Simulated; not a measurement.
# AlAs (singlet): correlated methods under varied settings at distance Al1–As2 = 1.948 Å, part 2 of 2

Gaussian basis; the settings change from run to run. The steps go on from the part before.

## (7) BCCD on RHF/aug-cc-pVDZ

in.yaml reads:

```yaml
crystal:
  periodic: [false, false, false]
  atoms:
    - {symbol: Al, position_ang: [0.000000, 0.000000, 0.000000]}
    - {symbol: As, position_ang: [0.000000, 0.000000, 1.948000]}
basis:
  gaussian: {orbitals: aug-cc-pVDZ}
magnetization: {spin_polarized: false}
correlation: {method: bccd, electrons: outside_noble_gas}
accuracy: high
output: {forces: true}
```

Started as:

```
$ dft run in.yaml --threads 1 --pin off --events-out ev --progress --plain --max-ram 2393MiB
```

Log:

```text
Functional definition: HF
  name "HF"
  cite "Fock, Z. Phys. 61, 126 (1930) doi:10.1007/BF01340294"
  parent pbe
  exchange = exact_x
  correlation = 0
1090 factors; integrals over basis functions are off by at most 4.5e-9 eV
mean field evaluation 1: about -67372.9121 eV, gradient 1.6e1 eV
mean field evaluation 2: about -67373.0636 eV, gradient 1.6e1 eV
mean field evaluation 4: about -67374.4379 eV, gradient 7.2e-1 eV
mean field evaluation 8: about -67374.4461 eV, gradient 6.8e-3 eV
mean field evaluation 16: about -67374.4461 eV, gradient 2.3e-8 eV
mean field evaluation 32: about -67373.0662 eV, gradient 9.8e-8 eV
mean field evaluation 64: about -67374.4427 eV, gradient 1.9e-1 eV
mean field evaluation 96: about -67373.9361 eV, gradient 9.3e0 eV
mean field evaluation 128: about -67359.7117 eV, gradient 5.5e-2 eV
mean field evaluation 160: about -67372.9365 eV, gradient 8.6e-1 eV
mean field evaluation 192: about -67359.7105 eV, gradient 8.7e-1 eV
mean field evaluation 224: about -67373.0431 eV, gradient 1.2e0 eV
mean field evaluation 256: about -67359.4370 eV, gradient 9.8e-1 eV
mean field -67374.44613900 eV, -2475.9652275685 hartree, gradient 2.3e-8 eV, S^2 0.000000; 9 other end points of the search recorded, 0 dependent functions left out; unrestricted orbitals would lower it
mean field evaluation 288: about -67375.5078 eV, gradient 3.2e-2 eV
mean field evaluation 320: about -67374.4461 eV, gradient 2.6e-5 eV
mean field evaluation 352: about -67375.5082 eV, gradient 4.9e-3 eV
mean field evaluation 384: about -67374.8395 eV, gradient 1.5e-4 eV
mean field evaluation 416: about -67374.4461 eV, gradient 2.7e-2 eV
mean field evaluation 448: about -67374.4653 eV, gradient 4.9e0 eV
mean field evaluation 480: about -67375.4815 eV, gradient 9.8e-1 eV
mean field evaluation 512: about -67374.4154 eV, gradient 4.9e-1 eV
determinant -67374.44613900 eV, -2475.9652275685 hartree, with singles and doubles -67379.48996466 eV, -2476.1505847426 hartree
determinant -67373.06619621 eV, -2475.9145156064 hartree, with singles and doubles -67377.44027970 eV, -2476.0752602095 hartree
unrestricted determinant -67375.50817797 eV, -2476.0042567807 hartree, S^2 1.0386
19 core orbitals not correlated: weight in the atoms' cores, before any rotation towards them, 1.000 or more for the frozen orbitals, at most 0.000 for the correlated occupied ones
reference -67374.44613900 eV, -2475.9652275685 hartree; 4, 4 occupied and 40, 40 virtual orbitals, 1090 factors
second order -4.62294442 eV of doubles, -0.00000000 eV of singles
cycle   1  -4.99148135 eV  change   -1.7e-2 eV  update   3.2e-2
cycle   2  -5.00119269 eV  change   -9.7e-3 eV  update   1.1e-2
cycle   3  -5.00524920 eV  change   -4.1e-3 eV  update   4.9e-3
cycle   4  -5.00160338 eV  change    3.6e-3 eV  update   1.7e-3
cycle   5  -5.00104402 eV  change    5.6e-4 eV  update   7.0e-4
cycle   6  -5.00092597 eV  change    1.2e-4 eV  update   3.1e-4
cycle   7  -5.00090002 eV  change    2.6e-5 eV  update   1.0e-4
cycle   8  -5.00095579 eV  change   -5.6e-5 eV  update   3.3e-5
cycle   9  -5.00096193 eV  change   -6.1e-6 eV  update   1.3e-5
cycle  10  -5.00096334 eV  change   -1.4e-6 eV  update   4.2e-6
cycle  11  -5.00096373 eV  change   -3.8e-7 eV  update   1.5e-6
cycle  12  -5.00096285 eV  change    8.7e-7 eV  update   6.1e-7
cycle  13  -5.00096246 eV  change    4.0e-7 eV  update   2.6e-7
cycle  14  -5.00096263 eV  change   -1.7e-7 eV  update   9.5e-8
cycle  15  -5.00096254 eV  change    8.5e-8 eV  update   6.1e-8
cycle  16  -5.00096250 eV  change    4.1e-8 eV  update   5.9e-8
cycle  17  -5.00096330 eV  change   -7.9e-7 eV  update   2.5e-7
cycle  18  -5.00096318 eV  change    1.2e-7 eV  update   1.1e-7
cycle  19  -5.00096326 eV  change   -8.2e-8 eV  update   6.6e-8
cycle  20  -5.00096331 eV  change   -5.6e-8 eV  update   3.6e-8
cycle  21  -5.00096333 eV  change   -1.9e-8 eV  update   1.8e-8
cycle  22  -5.00096334 eV  change   -8.8e-9 eV  update   5.6e-9
cycle  23  -5.00096334 eV  change   5.6e-10 eV  update   1.8e-9
cycle  24  -5.00096334 eV  change   8.0e-10 eV  update   1.0e-9
cycle  25  -5.00096334 eV  change   9.2e-10 eV  update  4.9e-10
cycle  26  -5.00096334 eV  change   1.7e-10 eV  update  1.3e-10
WARN: the results are in doubt because among natural orbitals full CI differs from the method by -0.112 eV
the calculation of the forces begins
Total energy: -67379.44710234 eV, -2476.1490095815 hartree
Atom 0 at     0.000000     0.000000     0.000000 Å, force     0.000000    -0.000000    -6.851596 eV/Å
Atom 1 at     0.000000     0.000000     1.948000 Å, force    -0.000000     0.000000     6.851596 eV/Å
Dipole moment:    -0.000000     0.000000    -0.641015 e Å
In doubt: among natural orbitals full CI differs from the method by -0.112 eV
```

Run time: 37 s. Hardware: 1 thread of Arm Neoverse N1, shared host.

From the report: correlation -5.0010 eV; largest double amplitude 0.16. Mind the lines of doubt at the end of the log.

## (8) The runs in one table

Where basis and cores are those of an earlier FCI/6-31G run (-67368.4206 eV), and the state is the same kind, the miss against it is given. † marks a result that the program doubts.

```
                               level         correlated  functions  energy (eV)  from FCI (meV)    time
 HF/def2-SVP (beside a point charge)                            50  -67366.1474                  0.81 s
MRCISD+Q(4,4)/6-31G (relativity set)  outside noble gas         42  -67915.8676                     3 s
  BCCD(T)/6-31G (on r2SCAN orbitals)  outside noble gas         42  -67368.2793           141.3     4 s
              CCSD(T) on RHF/cc-pVTZ            valence         77  -67384.8059                    25 s
                BCCD(T) on UHF/6-31G  outside noble gas         42  -67368.3783            42.3    26 s
           BCCD on RHF/aug-cc-pVDZ †  outside noble gas         63  -67379.4471                    37 s
```

## (9) Results

The summary covers parts 1 to 2.

```
quantity                                        value
    runs                                            6
quickest  HF/def2-SVP (beside a point charge), 0.81 s
 slowest              BCCD on RHF/aug-cc-pVDZ †, 37 s
```

Total energies in different bases, with other cores or another treatment of relativity can't be set against each other. BCCD on RHF/aug-cc-pVDZ † took 46 times as long as HF/def2-SVP (beside a point charge); the jobs differ in more than the method. Among the correlated runs with a miss given, it spans +42 to +141 meV. Cores frozen from Kohn-Sham orbitals shift the total energy.
